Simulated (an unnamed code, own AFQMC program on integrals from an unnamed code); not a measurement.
# Ge₂ (singlet): AFQMC on the coupled-cluster ladder at distance Ge1–Ge2 = 2.933 Å, cc-pVDZ

Aim: compute Ge₂ (singlet) with auxiliary-field quantum Monte Carlo on the same integrals as coupled cluster, and set the energies side by side.

Program: unnamed code, Gaussian basis, and an in-house AFQMC program on its integrals; all values are calculated. Level of theory: cc-pVDZ, frozen cores. These are calculated values, not measurements.

The runs, in order: PBE (unrestricted); r2SCAN (unrestricted); PBE0 (unrestricted); B3LYP (unrestricted); wB97M-V (unrestricted); B2PLYP (unrestricted); CCSD(T) on RHF; CCSDT(Q) on RHF; CCSDTQ on RHF; Phaseless AFQMC, CISD trial on RHF; Phaseless AFQMC, single-determinant trial on RHF; Free-projection AFQMC, CISD trial on RHF; Phaseless AFQMC, CISD trial on RHF; UHF; CCSD(T) on UHF; CCSDTQ on UHF; Phaseless AFQMC, CISD trial on UHF; Phaseless AFQMC, single-determinant trial on UHF; Free-projection AFQMC, CISD trial on UHF.

16 further runs of the same task are left out: 16 that didn't finish.

**1. What is computed**

The geometry derives from a PBE0/def2-TZVP stationary point (not a proven minimum). One bond is set to the value named and the two fragments are kept rigid. No spin-orbit coupling is included. The filled d shell of Ge may be among the frozen orbitals whatever the setting's name suggests; the logs give the count.

2 atoms, charge 0, spin multiplicity 1.

Atoms are counted from 1 here; the program's logs count them from 0.

No contacts short enough for the rule that draws bonds.

**2. PBE (unrestricted)**

Contents of in.yaml:

```yaml
crystal:
  periodic: [false, false, false]
  atoms:
    - {symbol: Ge, position_ang: [0.000000, 0.000000, 0.000000]}
    - {symbol: Ge, position_ang: [0.000000, 0.000000, 2.933000]}
basis:
  gaussian: {orbitals: cc-pVDZ}
magnetization: {spin_polarized: true, initial_magnetization: 0}
hamiltonian: {xc: {name: PBE}}
output: {orbitals: {seedname: orbitals}}
```

The run is started by

```console
$ dft run in.yaml --threads 1 --pin off --events-out ev --progress --plain --max-ram 1382MiB
```

What it wrote, cut to the lines that bear on the results:

```text
Functional definition: PBE
  name "PBE"
  cite "Perdew, Burke & Ernzerhof, Phys. Rev. Lett. 77, 3865 (1996) doi:10.1103/PhysRevLett.77.3865"
  parent pbe
[...]
658 factors; integrals over basis functions are off by at most 1.0e-3 eV
[...]
mean field -113015.11422005 eV, -4153.2288431912 hartree, gradient 1.2e-5 eV, S^2 1.003317; 15 other end points of the search recorded, 0 dependent functions left out
reference -113015.11424848 eV, -4153.2288442358 hartree; 32, 32 occupied and 22, 22 virtual orbitals, 658 factors
Total energy: -113015.11424848 eV, -4153.2288442358 hartree
```

Run time: 12 s. Hardware: 1 thread of Intel Xeon Platinum 8175M at 2.50GHz (Skylake/Cascade Lake), shared host.

From the report: ⟨S²⟩ of the determinant 1.003 (pure singlet: 0.00). The determinant is far from a pure spin state, so its energy mixes those of several spin states (harmless only where they are near-degenerate, as at dissociation).

**3. r2SCAN (unrestricted)**

in.yaml, as its differences from that of step 2:

```diff
@@ -8,3 +8,2 @@
 magnetization: {spin_polarized: true, initial_magnetization: 0}
-hamiltonian: {xc: {name: PBE}}
-output: {orbitals: {seedname: orbitals}}
+hamiltonian: {xc: {name: r2SCAN}}
```

The command is unchanged.

What it wrote, cut to the lines that bear on the results:

```text
Functional definition: r2SCAN
  name "r2SCAN"
  cite "Furness, Kaplan, Ning, Perdew & Sun, J. Phys. Chem. Lett. 11, 8208 (2020) doi:10.1021/acs.jpclett.0c02405"
  cite "Furness, Kaplan, Ning, Perdew & Sun, J. Phys. Chem. Lett. 11, 9248 (2020) doi:10.1021/acs.jpclett.0c03077"
  parent r2scan
[...]
658 factors; integrals over basis functions are off by at most 1.0e-3 eV
[...]
mean field -113031.22191719 eV, -4153.8207901429 hartree, gradient 2.2e-6 eV, S^2 1.008200; 19 other end points of the search recorded, 0 dependent functions left out
reference -113031.22192659 eV, -4153.8207904882 hartree; 32, 32 occupied and 22, 22 virtual orbitals, 658 factors
Total energy: -113031.22192659 eV, -4153.8207904882 hartree
```

Run time: 37 s. Hardware: 1 thread of Intel Xeon Platinum 8175M at 2.50GHz (Skylake/Cascade Lake), shared host.

From the report: ⟨S²⟩ of the determinant 1.008 (pure singlet: 0.00). The determinant is far from a pure spin state, so its energy mixes those of several spin states (harmless only where they are near-degenerate, as at dissociation).

**4. PBE0 (unrestricted)**

in.yaml, as its differences from that of step 3:

```diff
@@ -8,2 +8,3 @@
 magnetization: {spin_polarized: true, initial_magnetization: 0}
-hamiltonian: {xc: {name: r2SCAN}}
+hamiltonian: {xc: {name: PBE0}}
+output: {orbitals: {seedname: orbitals}}
```

The command is unchanged.

What it wrote, cut to the lines that bear on the results:

```text
Functional definition: PBE0
  name "PBE0"
  cite "Adamo & Barone, J. Chem. Phys. 110, 6158 (1999) doi:10.1063/1.478522"
  cite "Perdew, Burke & Ernzerhof, Phys. Rev. Lett. 77, 3865 (1996) doi:10.1103/PhysRevLett.77.3865"
  parent pbe
[...]
658 factors; integrals over basis functions are off by at most 1.0e-3 eV
[...]
mean field -113017.58134218 eV, -4153.3195082569 hartree, gradient 9.4e-7 eV, S^2 1.006462; 19 other end points of the search recorded, 0 dependent functions left out
reference -113017.58136350 eV, -4153.3195090407 hartree; 32, 32 occupied and 22, 22 virtual orbitals, 658 factors
Total energy: -113017.58136350 eV, -4153.3195090407 hartree
```

It took 23 s on 1 thread of Intel Xeon Platinum 8175M at 2.50GHz (Skylake/Cascade Lake), shared host.

From the report: ⟨S²⟩ of the determinant 1.006 (pure singlet: 0.00). The determinant is far from a pure spin state, so its energy mixes those of several spin states (harmless only where they are near-degenerate, as at dissociation).

**5. B3LYP (unrestricted)**

in.yaml, as its differences from that of step 4:

```diff
@@ -8,3 +8,2 @@
 magnetization: {spin_polarized: true, initial_magnetization: 0}
-hamiltonian: {xc: {name: PBE0}}
-output: {orbitals: {seedname: orbitals}}
+hamiltonian: {xc: {name: B3LYP}}
```

The command is unchanged.

What it wrote, cut to the lines that bear on the results:

```text
Functional definition: B3LYP
  name "B3LYP"
  cite "Stephens, Devlin, Chabalowski & Frisch, J. Phys. Chem. 98, 11623 (1994) doi:10.1021/j100096a001"
  cite "Becke, Phys. Rev. A 38, 3098 (1988) doi:10.1103/PhysRevA.38.3098"
  cite "Lee, Yang & Parr, Phys. Rev. B 37, 785 (1988) doi:10.1103/PhysRevB.37.785"
  cite "Vosko, Wilk & Nusair, Can. J. Phys. 58, 1200 (1980) doi:10.1139/p80-159"
[...]
658 factors; integrals over basis functions are off by at most 1.0e-3 eV
[...]
mean field -113034.62063888 eV, -4153.9456908610 hartree, gradient 2.9e-6 eV, S^2 1.002893; 17 other end points of the search recorded, 0 dependent functions left out
reference -113034.62083605 eV, -4153.9456981071 hartree; 32, 32 occupied and 22, 22 virtual orbitals, 658 factors
Total energy: -113034.62083605 eV, -4153.9456981071 hartree
```

Run time: 23 s. Hardware: 1 thread of Intel Xeon Platinum 8175M at 2.50GHz (Skylake/Cascade Lake), shared host.

From the report: ⟨S²⟩ of the determinant 1.003 (pure singlet: 0.00). The determinant is far from a pure spin state, so its energy mixes those of several spin states (harmless only where they are near-degenerate, as at dissociation).

**6. wB97M-V (unrestricted)**

in.yaml, as its differences from that of step 5:

```diff
@@ -8,2 +8,3 @@
 magnetization: {spin_polarized: true, initial_magnetization: 0}
-hamiltonian: {xc: {name: B3LYP}}
+hamiltonian: {xc: {name: wB97M-V}}
+output: {orbitals: {seedname: orbitals}}
```

The command is unchanged.

What it wrote, cut to the lines that bear on the results:

```text
Functional definition: wB97M-V
  name "wB97M-V"
  cite "Mardirossian & Head-Gordon, J. Chem. Phys. 144, 214110 (2016) doi:10.1063/1.4952647"
  cite "Becke, J. Chem. Phys. 107, 8554 (1997) doi:10.1063/1.475007"
  cite "Vydrov & Van Voorhis, J. Chem. Phys. 133, 244103 (2010) doi:10.1063/1.3521275"
  # Of w^i u^j: cxij and so on, Table III.
[...]
  gx(w, u) = 1 - cx + cx01*u + cx10*w
[...]
658 factors; integrals over basis functions are off by at most 1.0e-3 eV
163 factors; integrals over basis functions are off by at most 3.3e-6 eV
[...]
mean field -113025.57162965 eV, -4153.6131459054 hartree, gradient 1.0e-5 eV, S^2 1.016416; 11 other end points of the search recorded, 0 dependent functions left out
reference -113025.57165854 eV, -4153.6131469673 hartree; 32, 32 occupied and 22, 22 virtual orbitals, 658 factors
Total energy: -113025.57165854 eV, -4153.6131469673 hartree
```

It took 44 s on 1 thread of Intel Xeon Platinum 8175M at 2.50GHz (Skylake/Cascade Lake), shared host; peak memory 0.28 GiB.

From the report: ⟨S²⟩ of the determinant 1.016 (pure singlet: 0.00). The determinant is far from a pure spin state, so its energy mixes those of several spin states (harmless only where they are near-degenerate, as at dissociation).

**7. B2PLYP (unrestricted)**

in.yaml, as its differences from that of step 6:

```diff
@@ -8,3 +8,3 @@
 magnetization: {spin_polarized: true, initial_magnetization: 0}
-hamiltonian: {xc: {name: wB97M-V}}
-output: {orbitals: {seedname: orbitals}}
+hamiltonian: {xc: {name: B2PLYP}}
+correlation: {electrons: outside_noble_gas}
```

The command is unchanged.

What it wrote, cut to the lines that bear on the results:

```text
Functional definition: B2PLYP
  name "B2PLYP"
  cite "Grimme, J. Chem. Phys. 124, 034108 (2006) doi:10.1063/1.2148954"
  cite "Becke, Phys. Rev. A 38, 3098 (1988) doi:10.1103/PhysRevA.38.3098"
  cite "Lee, Yang & Parr, Phys. Rev. B 37, 785 (1988) doi:10.1103/PhysRevB.37.785"
[...]
658 factors; integrals over basis functions are off by at most 1.0e-3 eV
[...]
mean field -113008.09774237 eV, -4152.9709923923 hartree, gradient 2.1e-6 eV, S^2 1.026061; 14 other end points of the search recorded, 0 dependent functions left out
28 core orbitals not correlated: weight in the atoms' cores, before any rotation towards them, 1.000 or more for the frozen orbitals, at most 0.000 for the correlated occupied ones
reference -113008.09786513 eV, -4152.9709969037 hartree; 4, 4 occupied and 22, 22 virtual orbitals, 658 factors
second order -4.16623842 eV of doubles, -0.00000000 eV of singles
Total energy: -113009.22274951 eV, -4153.0123356419 hartree
```

Run time: 19 s. Hardware: 1 thread of Intel Xeon Platinum 8175M at 2.50GHz (Skylake/Cascade Lake), shared host.

From the report: ⟨S²⟩ of the determinant 1.026 (pure singlet: 0.00). The determinant is far from a pure spin state, so its energy mixes those of several spin states (harmless only where they are near-degenerate, as at dissociation).

**8. CCSD(T) on RHF**

Contents of in.yaml:

```yaml
crystal:
  periodic: [false, false, false]
  atoms:
    - {symbol: Ge, position_ang: [0.000000, 0.000000, 0.000000]}
    - {symbol: Ge, position_ang: [0.000000, 0.000000, 2.933000]}
basis:
  gaussian: {orbitals: cc-pVDZ}
magnetization: {spin_polarized: false}
correlation: {method: ccsd_t, electrons: outside_noble_gas, hamiltonian_folder: ham}
```

Launched as before.

What it wrote, cut to the lines that bear on the results:

```text
Functional definition: HF
  name "HF"
  cite "Fock, Z. Phys. 61, 126 (1930) doi:10.1007/BF01340294"
  parent pbe
[...]
658 factors; integrals over basis functions are off by at most 1.0e-3 eV
[...]
mean field -112942.14214360 eV, -4150.5471688437 hartree, gradient 2.3e-6 eV, S^2 0.000000; 5 other end points of the search recorded, 0 dependent functions left out; unrestricted orbitals would lower it
[...]
reference -112942.14214360 eV, -4150.5471688437 hartree; 4, 4 occupied and 22, 22 virtual orbitals, 658 factors
second order -4.14088768 eV of doubles, -0.00000000 eV of singles
cycle   1  -4.52310932 eV  change   -5.5e-1 eV  update   1.1e-1
[...]
cycle  15  -4.98516677 eV  change    6.0e-6 eV  update   3.1e-6
perturbative correction -0.34436735 eV, -0.0126552667 hartree
WARN: these amplitudes may be one of several solutions (largest doubles amplitude 0.31, level shift 0.57 eV)
Total energy: -112947.47167772 eV, -4150.7430256101 hartree
```

It took 30 s on 1 thread of Intel Xeon Platinum 8175M at 2.50GHz (Skylake/Cascade Lake), shared host.

From the report: correlation -5.3295 eV; T1 0.024; largest double amplitude 0.31. The report flags that the cluster equations may have other roots.

This run also writes the integrals to the folder ham.

**9. CCSDT(Q) on RHF**

in.yaml, as its differences from that of step 8:

```diff
@@ -8,2 +8,2 @@
 magnetization: {spin_polarized: false}
-correlation: {method: ccsd_t, electrons: outside_noble_gas, hamiltonian_folder: ham}
+correlation: {method: ccsdt_q, electrons: outside_noble_gas}
```

Launched as before.

What it wrote, cut to the lines that bear on the results:

```text
Functional definition: HF
  name "HF"
  cite "Fock, Z. Phys. 61, 126 (1930) doi:10.1007/BF01340294"
  parent pbe
[...]
1037 factors; integrals over basis functions are off by at most 1.7e-7 eV
[...]
mean field -112942.14214796 eV, -4150.5471690041 hartree, gradient 2.7e-6 eV, S^2 0.000000; 5 other end points of the search recorded, 0 dependent functions left out; unrestricted orbitals would lower it
[...]
reference -112942.14214796 eV, -4150.5471690041 hartree; 4, 4 occupied and 22, 22 virtual orbitals, 1037 factors
second order -4.14090863 eV of doubles, -0.00000000 eV of singles
cycle   1  -4.52310889 eV  change   -5.5e-1 eV  update   1.2e-1
[...]
cycle  30  -5.37052392 eV  change   -5.7e-7 eV  update   2.4e-7
perturbative correction -0.06707645 eV, -0.0024650142 hartree
WARN: these amplitudes may be one of several solutions (largest doubles amplitude 0.37, level shift 0.57 eV)
Total energy: -112947.57974833 eV, -4150.7469971320 hartree
```

It took 37 s on 1 thread of Intel Xeon Platinum 8175M at 2.50GHz (Skylake/Cascade Lake), shared host.

From the report: correlation -5.4376 eV; T1 0.025; largest double amplitude 0.37. The report flags that the cluster equations may have other roots.

**10. CCSDTQ on RHF**

in.yaml, as its differences from that of step 9:

```diff
@@ -8,2 +8,2 @@
 magnetization: {spin_polarized: false}
-correlation: {method: ccsdt_q, electrons: outside_noble_gas}
+correlation: {method: ccsdtq, electrons: outside_noble_gas}
```

The command is unchanged.

What it wrote, cut to the lines that bear on the results:

```text
Functional definition: HF
  name "HF"
  cite "Fock, Z. Phys. 61, 126 (1930) doi:10.1007/BF01340294"
  parent pbe
[...]
1037 factors; integrals over basis functions are off by at most 1.7e-7 eV
[...]
mean field -112942.14214796 eV, -4150.5471690041 hartree, gradient 2.7e-6 eV, S^2 0.000000; 5 other end points of the search recorded, 0 dependent functions left out; unrestricted orbitals would lower it
[...]
reference -112942.14214796 eV, -4150.5471690041 hartree; 4, 4 occupied and 22, 22 virtual orbitals, 1037 factors
second order -4.14090863 eV of doubles, -0.00000000 eV of singles
cycle   1  -4.52310889 eV  change   -5.5e-1 eV  update   1.2e-1
[...]
cycle  45  -5.47359685 eV  change    7.9e-7 eV  update   6.8e-7
WARN: these amplitudes may be one of several solutions (largest doubles amplitude 0.84, level shift 0.57 eV)
Total energy: -112947.61574482 eV, -4150.7483199783 hartree
```

It took 1.7 min on 1 thread of Intel Xeon Platinum 8175M at 2.50GHz (Skylake/Cascade Lake), shared host; peak memory 0.28 GiB.

From the report: correlation -5.4736 eV; T1 0.024; largest double amplitude 0.84. The report flags that the cluster equations may have other roots.

**11. Phaseless AFQMC, CISD trial on RHF**

It reads the integrals that the CCSD(T) run on this determinant wrote.

The run is started by

```console
$ afqmc ham --method phaseless --trial cisd --walkers 170 --populations 1 --least-time 40 --time-step 0.005 --steps-per-block 50 --equilibration-blocks 28 --max-blocks 300 --target-error 0.00034 --factor-cut 1e-05 --seed 1462 --release-times 0.24,0.51,0.99,1.62,2.4 --release-step 0.03 --release-every 4 --taylor-order 6
```

What it wrote:

```text
orbitals 26  electrons 4 4  factors 180 of 658
reference energy -4150.54716884 Eh
CCSD correlation -0.18320060 Eh in 15 cycles, weight of the determinant in the CISD state 0.7806
energy of the start -4150.730370 Eh
 block  time / (1/Eh)  mean weight  energy / Eh
     1     0.250  1.0007  -4150.727614
     2     0.500  1.0001  -4150.727463
     3     0.750  0.9996  -4150.728602
     4     1.000  0.9996  -4150.729905
     5     1.250  1.0007  -4150.731428
     6     1.500  0.9999  -4150.732518
     7     1.750  0.9995  -4150.733487
     8     2.000  1.0010  -4150.737711
     9     2.250  1.0003  -4150.736878
    10     2.500  0.9998  -4150.736423
    17     4.250  1.0000  -4150.737162
    25     6.250  1.0000  -4150.738780
    33     8.250  1.0005  -4150.741589
    41    10.250  0.9997  -4150.748027
    49    12.250  1.0000  -4150.743034
    57    14.250  1.0000  -4150.742954
    65    16.250  1.0002  -4150.741633
    73    18.250  0.9990  -4150.736185
    81    20.250  1.0008  -4150.749588
    89    22.250  0.9998  -4150.740976
    97    24.250  1.0000  -4150.742795
   105    26.250  1.0002  -4150.745426
   113    28.250  0.9995  -4150.742808
   121    30.250  0.9994  -4150.740338
   129    32.250  1.0005  -4150.741896
   137    34.250  1.0001  -4150.739689
   145    36.250  1.0006  -4150.736386
   153    38.250  0.9997  -4150.753665
   161    40.250  1.0000  -4150.742146
   169    42.250  0.9998  -4150.742536
   177    44.250  0.9996  -4150.743760
   185    46.250  0.9989  -4150.754083
   193    48.250  0.9988  -4150.738854
   201    50.250  1.0005  -4150.745103
   209    52.250  1.0007  -4150.734685
   217    54.250  1.0000  -4150.745976
   225    56.250  1.0002  -4150.738421
   233    58.250  1.0004  -4150.738134
   241    60.250  0.9998  -4150.737981
   249    62.250  1.0000  -4150.749740
   257    64.250  1.0010  -4150.740642
   265    66.250  1.0005  -4150.744202
   273    68.250  0.9996  -4150.738380
   281    70.250  0.9995  -4150.740939
   289    72.250  0.9998  -4150.737335
   297    74.250  1.0000  -4150.741364
   305    76.250  1.0003  -4150.748238
   313    78.250  0.9992  -4150.746723
   321    80.250  1.0005  -4150.737454
blocks merged  error / Eh  count
     1  0.000268  300
     2  0.000351  150
     4  0.000442  75
     8  0.000512  37
    16  0.000567  18
    32  0.000653  9
released: time / (1/Eh)  energy / Eh  error  mean overlap
  0.24  -4150.742976  0.000701  1.0016
  0.51  -4150.743043  0.000638  1.0049
  0.99  -4150.743907  0.000633  1.0070
  1.62  -4150.744763  0.000560  1.0042
  2.40  -4150.745895  0.000663  1.0050
energy -4150.742676 +/- 0.000567 Eh
```

Energy -112947.4622 ± 0.0154 eV. Caveats: constraint bias not in the error; error above the target; other roots.

**12. Phaseless AFQMC, single-determinant trial on RHF**

It reads the integrals that the CCSD(T) run on this determinant wrote.

The run is started by

```console
$ afqmc ham --method phaseless --trial hf --walkers 340 --populations 1 --least-time 40 --time-step 0.005 --steps-per-block 20 --equilibration-blocks 112 --max-blocks 600 --target-error 0.00102 --factor-cut 1e-05 --seed 1388 --taylor-order 6
```

What it wrote:

```text
orbitals 26  electrons 4 4  factors 180 of 658
reference energy -4150.54716884 Eh
CCSD correlation -0.18320060 Eh in 15 cycles, weight of the determinant in the CISD state 0.7806
energy of the start -4150.547169 Eh
 block  time / (1/Eh)  mean weight  energy / Eh
     1     0.100  1.0003  -4150.564676
     2     0.200  1.0005  -4150.580187
     3     0.300  1.0009  -4150.594846
     4     0.400  1.0006  -4150.606791
     5     0.500  1.0008  -4150.618348
     6     0.600  1.0008  -4150.626877
     7     0.700  1.0005  -4150.633936
     8     0.800  1.0003  -4150.642849
     9     0.900  1.0001  -4150.650642
    10     1.000  1.0014  -4150.653025
    18     1.800  1.0006  -4150.696433
    35     3.500  0.9997  -4150.725486
    52     5.200  0.9996  -4150.735104
    69     6.900  1.0001  -4150.711812
    86     8.600  1.0012  -4150.733292
   103    10.300  0.9998  -4150.742855
   120    12.000  0.9996  -4150.730558
   137    13.700  0.9996  -4150.732426
   154    15.400  0.9997  -4150.765762
   171    17.100  0.9998  -4150.712635
   188    18.800  0.9998  -4150.750376
   205    20.500  1.0007  -4150.745889
   222    22.200  0.9994  -4150.708504
   239    23.900  1.0007  -4150.724219
   256    25.600  1.0003  -4150.716207
   273    27.300  1.0004  -4150.728608
   290    29.000  0.9998  -4150.725767
   307    30.700  1.0011  -4150.785888
   324    32.400  1.0007  -4150.743739
   341    34.100  1.0001  -4150.739477
   358    35.800  0.9993  -4150.724158
   375    37.500  0.9999  -4150.719370
   392    39.200  0.9997  -4150.741543
   409    40.900  1.0006  -4150.724227
   426    42.600  0.9996  -4150.752699
   443    44.300  1.0000  -4150.742808
   460    46.000  1.0003  -4150.735761
   477    47.700  1.0004  -4150.737340
   494    49.400  1.0000  -4150.724133
   511    51.100  1.0006  -4150.736182
   528    52.800  0.9994  -4150.745565
   545    54.500  0.9997  -4150.710988
   562    56.200  1.0002  -4150.756304
   579    57.900  0.9979  -4150.752160
   596    59.600  1.0007  -4150.743825
   613    61.300  0.9992  -4150.711331
   630    63.000  1.0001  -4150.731994
   647    64.700  1.0007  -4150.720666
   664    66.400  1.0001  -4150.720732
   681    68.100  0.9998  -4150.724852
   698    69.800  0.9997  -4150.728852
blocks merged  error / Eh  count
     1  0.000546  600
     2  0.000724  300
     4  0.000953  150
     8  0.001207  75
    16  0.001422  37
    32  0.001602  18
    64  0.001504  9
energy -4150.732532 +/- 0.001602 Eh
```

Hardware: 1 thread of Intel Xeon Platinum 8175M at 2.50GHz (Skylake/Cascade Lake), shared host.

Energy -112947.1861 ± 0.0436 eV. Caveats: constraint bias not in the error; error above the target; other roots.

(Part 1 of 2 ends here.)
